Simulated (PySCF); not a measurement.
# Solver options tried on SbP, part 3 of 3

PySCF 2.14.0; each run moves one setting of the base script, with the edits that it forces. The steps go on from the part before.

## 7. Point-group symmetry on

Variant 5 changes point-group symmetry: off → on.

Input file input.py:

```python
from pyscf import gto, dft

mol = gto.M(
    atom='Sb 0 0 0; P 0 0 2.794',
    basis='def2-svp',
    ecp={'Sb': 'def2-svp'},
    charge=0,
    spin=0,
    symmetry=True,
    verbose=4,
)
mf = dft.RKS(mol, xc='hse06')
mf.kernel()
mf.mulliken_pop()
mf.dip_moment()
print('orbital energies (hartree):', mf.mo_energy[..., max(0, mol.nelec[1]-3):mol.nelec[0]+3].round(4))
```

Launch:

```bash
OMP_NUM_THREADS=1 python input.py
```

Standard output:

```text
PySCF version 2.14.0

[INPUT] verbose = 4
[INPUT] num. atoms = 2
[INPUT] num. electrons = 38
[INPUT] charge = 0
[INPUT] spin (= nelec alpha-beta = 2S) = 0
[INPUT] symmetry True subgroup None
[INPUT] Mole.unit = angstrom
[INPUT] Symbol           X                Y                Z      unit          X                Y                Z       unit  Magmom
[INPUT]  1 Sb     0.000000000000   0.000000000000   0.000000000000 AA    0.000000000000   0.000000000000   0.000000000000 Bohr   0.0
[INPUT]  2 P      0.000000000000   0.000000000000   2.794000000000 AA    0.000000000000   0.000000000000   5.279894792035 Bohr   0.0

nuclear repulsion = 65.3422110835362
point group symmetry = Coov
symmetry origin: [0.         0.         1.19997609]
symmetry axis x: [1. 0. 0.]
symmetry axis y: [0. 1. 0.]
symmetry axis z: [0. 0. 1.]
num. orbitals of irrep A1 = 18
num. orbitals of irrep E1x = 10
num. orbitals of irrep E1y = 10
num. orbitals of irrep E2x = 3
num. orbitals of irrep E2y = 3
number of shells = 18
number of NR pGTOs = 97
number of NR cGTOs = 44
basis = def2-svp
ecp = {'Sb': 'def2-svp'}

******** <class 'pyscf.dft.rks_symm.SymAdaptedRKS'> ********
method = SymAdaptedRKS
initial guess = minao
damping factor = 0
level_shift factor = 0
DIIS = <class 'pyscf.scf.diis.CDIIS'>
diis_start_cycle = 1
diis_space = 8
diis_damp = 0
SCF conv_tol = 1e-09
SCF conv_tol_grad = None
SCF max_cycles = 50
direct_scf = True
direct_scf_tol = 1e-13
XC library pyscf.dft.libxc version 7.0.0
    S. Lehtola, C. Steigemann, M. J.T. Oliveira, and M. A.L. Marques.,  SoftwareX 7, 1–5 (2018)
XC functionals = hse06
    J. Heyd, G. E. Scuseria, and M. Ernzerhof.,  J. Chem. Phys. 118, 8207 (2003)
    J. Heyd, G. E. Scuseria, and M. Ernzerhof.,  J. Chem. Phys. 124, 219906 (2006)
    A. V. Krukau, O. A. Vydrov, A. F. Izmaylov, and G. E. Scuseria.,  J. Chem. Phys. 125, 224106 (2006)
radial grids:
    Treutler-Ahlrichs [JCP 102, 346 (1995); DOI:10.1063/1.469408] (M4) radial grids

becke partition: Becke, JCP 88, 2547 (1988); DOI:10.1063/1.454033
pruning grids: <function nwchem_prune>
grids dens level: 3
symmetrized grids: True
atomic radii adjust function: <function treutler_atomic_radii_adjust>
small_rho_cutoff = 0
Freeze 0 electrons in irreps []
    38 free electrons in irreps A1 E1x E1y E2x E2y
Set gradient conv threshold to 3.16228e-05
Initial guess from minao.
tot grids = 41144
init E= -556.087396597403
HOMO (A1) = -0.789187775910669  LUMO (E1y) = -0.482373048358313  gap/eV = 8.34885
cycle= 1 E= -578.015119597484  delta_E= -21.9  |g|= 2.71  |ddm|= 9.95
HOMO (E1y) = -0.0519155536030658  LUMO (E1y) = 0.061048963579406  gap/eV = 3.07392
cycle= 2 E= -490.340546274236  delta_E= 87.7  |g|= 12.1  |ddm|= 17.9
HOMO (A1) = -0.104021200827972  LUMO (A1) = 0.0720971375282105  gap/eV = 4.79242
cycle= 3 E= -578.784767993831  delta_E= -88.4  |g|= 1.99  |ddm|= 15.9
HOMO (A1) = -0.153969648755869  LUMO (E1y) = 0.00330507972601257  gap/eV = 4.27966
cycle= 4 E= -579.839048339213  delta_E= -1.05  |g|= 1.23  |ddm|= 4.64
HOMO (A1) = -0.299952094349763  LUMO (E1y) = -0.0833131650325374  gap/eV = 5.89505
cycle= 5 E= -579.762935191299  delta_E= 0.0761  |g|= 1.41  |ddm|= 3.84
HOMO (E1y) = -0.23905130030222  LUMO (E1y) = -0.130305986449748  gap/eV = 2.95911
cycle= 6 E= -580.508103766399  delta_E= -0.745  |g|= 1.09  |ddm|= 1.12
HOMO (E1y) = -0.264458868368019  LUMO (E1y) = -0.145478492865347  gap/eV = 3.23762
cycle= 7 E= -580.513288037359  delta_E= -0.00518  |g|= 1.11  |ddm|= 0.242
HOMO (E1y) = -0.287005816105158  LUMO (E1y) = -0.116800922021918  gap/eV = 4.63151
cycle= 8 E= -580.176274471847  delta_E= 0.337  |g|= 1.26  |ddm|= 0.48
HOMO (E1y) = -0.256379565240421  LUMO (E1y) = -0.140475557351744  gap/eV = 3.15391
cycle= 9 E= -580.512105670297  delta_E= -0.336  |g|= 1.12  |ddm|= 0.471
HOMO (E1y) = -0.258910393081907  LUMO (E1y) = -0.143170977713067  gap/eV = 3.14943
cycle= 10 E= -580.511933473451  delta_E= 0.000172  |g|= 1.12  |ddm|= 0.0294
HOMO (E1y) = -0.252865484646279  LUMO (E1y) = -0.14492034166309  gap/eV = 2.93734
cycle= 11 E= -580.590255096052  delta_E= -0.0783  |g|= 1.08  |ddm|= 0.103
HOMO (E1y) = -0.221394443306943  LUMO (E1y) = -0.150126660325772  gap/eV = 1.93930
cycle= 12 E= -581.133073908545  delta_E= -0.543  |g|= 0.583  |ddm|= 1.99
HOMO (E1y) = -0.215540519613657  LUMO (E1y) = -0.14921044238223  gap/eV = 1.80493
cycle= 13 E= -581.291350088314  delta_E= -0.158  |g|= 0.099  |ddm|= 0.761
HOMO (E1y) = -0.217119388994916  LUMO (E1y) = -0.149174596708368  gap/eV = 1.84887
cycle= 14 E= -581.292583088646  delta_E= -0.00123  |g|= 0.0796  |ddm|= 0.0292
HOMO (E1y) = -0.217183621140514  LUMO (E1y) = -0.14953031716457  gap/eV = 1.84094
cycle= 15 E= -581.295074742439  delta_E= -0.00249  |g|= 0.025  |ddm|= 0.0588
HOMO (E1y) = -0.217097754007352  LUMO (E1y) = -0.149389837890405  gap/eV = 1.84243
cycle= 16 E= -581.295339446202  delta_E= -0.000265  |g|= 0.00207  |ddm|= 0.0241
HOMO (E1y) = -0.21706368831927  LUMO (E1y) = -0.149378401432807  gap/eV = 1.84181
cycle= 17 E= -581.295341251285  delta_E= -1.81e-06  |g|= 0.000393  |ddm|= 0.00191
HOMO (E1y) = -0.217079746609476  LUMO (E1y) = -0.149391841841447  gap/eV = 1.84188
cycle= 18 E= -581.295341248071  delta_E= 3.21e-09  |g|= 0.000401  |ddm|= 0.000218
HOMO (E1y) = -0.217076754770098  LUMO (E1y) = -0.149389357672493  gap/eV = 1.84187
cycle= 19 E= -581.295341316781  delta_E= -6.87e-08  |g|= 3.6e-06  |ddm|= 0.000415
HOMO (E1y) = -0.217076997055098  LUMO (E1y) = -0.149389644008828  gap/eV = 1.84187
cycle= 20 E= -581.295341316781  delta_E=    0  |g|= 3.61e-06  |ddm|= 2.77e-06
HOMO (E1y) = -0.217076880039131  LUMO (E1y) = -0.149389525998502  gap/eV = 1.84187
Extra cycle  E= -581.295341316782  delta_E= -4.55e-13  |g|= 3.57e-06  |ddm|= 1.99e-06
converged SCF energy = -581.295341316782
 ** Mulliken pop  **
pop of  0 Sb 4s           2.11015
pop of  0 Sb 5s          -0.07310
pop of  0 Sb 6s           1.38438
pop of  0 Sb 7s           0.53864
pop of  0 Sb 4px          0.98975
pop of  0 Sb 4py          0.98975
pop of  0 Sb 4pz          0.98622
pop of  0 Sb 5px          1.01536
pop of  0 Sb 5py          1.01536
pop of  0 Sb 5pz          1.01992
pop of  0 Sb 6px          0.44001
pop of  0 Sb 6py          0.44001
pop of  0 Sb 6pz          0.53151
pop of  0 Sb 7px          0.54037
pop of  0 Sb 7py          0.54037
pop of  0 Sb 7pz          0.43109
pop of  0 Sb 4dxy         1.95537
pop of  0 Sb 4dyz         1.95524
pop of  0 Sb 4dz^2        1.95431
pop of  0 Sb 4dxz         1.95524
pop of  0 Sb 4dx2-y2      1.95537
pop of  0 Sb 5dxy         0.04463
pop of  0 Sb 5dyz         0.05074
pop of  0 Sb 5dz^2        0.06141
pop of  0 Sb 5dxz         0.05074
pop of  0 Sb 5dx2-y2      0.04463
pop of  1 P 1s            1.99957
pop of  1 P 2s            1.98858
pop of  1 P 3s            1.35904
pop of  1 P 4s            0.61390
pop of  1 P 2px           1.97319
pop of  1 P 2py           1.97319
pop of  1 P 2pz           1.97425
pop of  1 P 3px           0.36926
pop of  1 P 3py           0.36926
pop of  1 P 3pz           0.43406
pop of  1 P 4px           0.66358
pop of  1 P 4py           0.66358
pop of  1 P 4pz           0.67887
pop of  1 P 3dxy          0.00000
pop of  1 P 3dyz          0.00250
pop of  1 P 3dz^2         0.00719
pop of  1 P 3dxz          0.00250
pop of  1 P 3dx2-y2       0.00000
 ** Mulliken atomic charges  **
charge of    0Sb =      0.07253
charge of    1P =     -0.07253
Dipole moment(X, Y, Z, Debye):  0.00000,  0.00000, -1.51141
orbital energies (hartree): [-0.2529 -0.2171 -0.2171 -0.1494 -0.1494 -0.0669]
```

Wall time 6.5 s (1 thread of Arm Neoverse V1, shared host).

Result: E(SCF) = -581.295341 Eh (no change), μ = 1.51 D.

## 8. Side by side

This closing draws on all 3 parts.

| run | E(SCF) (hartree) | from base (eV) | cycles | gap (eV) | SCF dipole (D) |
| --- | --- | --- | --- | --- | --- |
| base | -581.295341 | 0 | 20 | 1.84 | 1.51 |
| initial guess mod_huckel | -581.295341 | 0.0000 | 16 | 1.84 | 1.51 |
| damping 0.95 | -581.295341 | 0.0000 | 21 | 1.84 | 1.51 |
| DIIS space 20 | -581.295341 | 0.0000 | 19 | 1.84 | 1.51 |
| damping 0.2 | -581.295341 | 0.0000 | 28 | 1.84 | 1.51 |
| point-group symmetry on | -581.295341 | 0.0000 | 20 | 1.84 | 1.51 |

Wall time on 1 thread of Arm Neoverse V1, shared host, start-up included: base 10 s; initial guess mod_huckel 9.2 s; damping 0.95 7.7 s; DIIS space 20 6 s; damping 0.2 11 s; point-group symmetry on 6.5 s.

Distance from each run's final energy (log10 hartree) by cycle:

| run | cycle 1 | cycle 2 | cycle 3 | cycle 5 | cycle 8 | cycle 12 |
| --- | --- | --- | --- | --- | --- | --- |
| base | 0.5 | 2.0 | 0.4 | 0.2 | 0.0 | -0.8 |
| initial guess mod_huckel | 0.2 | 0.8 | 0.3 | -0.3 | -1.5 | -7.7 |
| damping 0.95 | 0.5 | 0.5 | 0.4 | 0.2 | 0.2 | -1.3 |
| DIIS space 20 | 0.5 | 2.0 | 0.4 | 0.2 | 0.0 | -2.5 |
| damping 0.2 | 0.5 | 0.8 | 0.9 | 0.9 | 2.0 | -0.3 |
| point-group symmetry on | 0.5 | 2.0 | 0.4 | 0.2 | 0.0 | -0.8 |

With initial guess mod_huckel or damping 0.95 or DIIS space 20 or damping 0.2 or point-group symmetry on the SCF ends at the base energy. The base needs 20 cycles and the run with damping 0.2 needs 28.
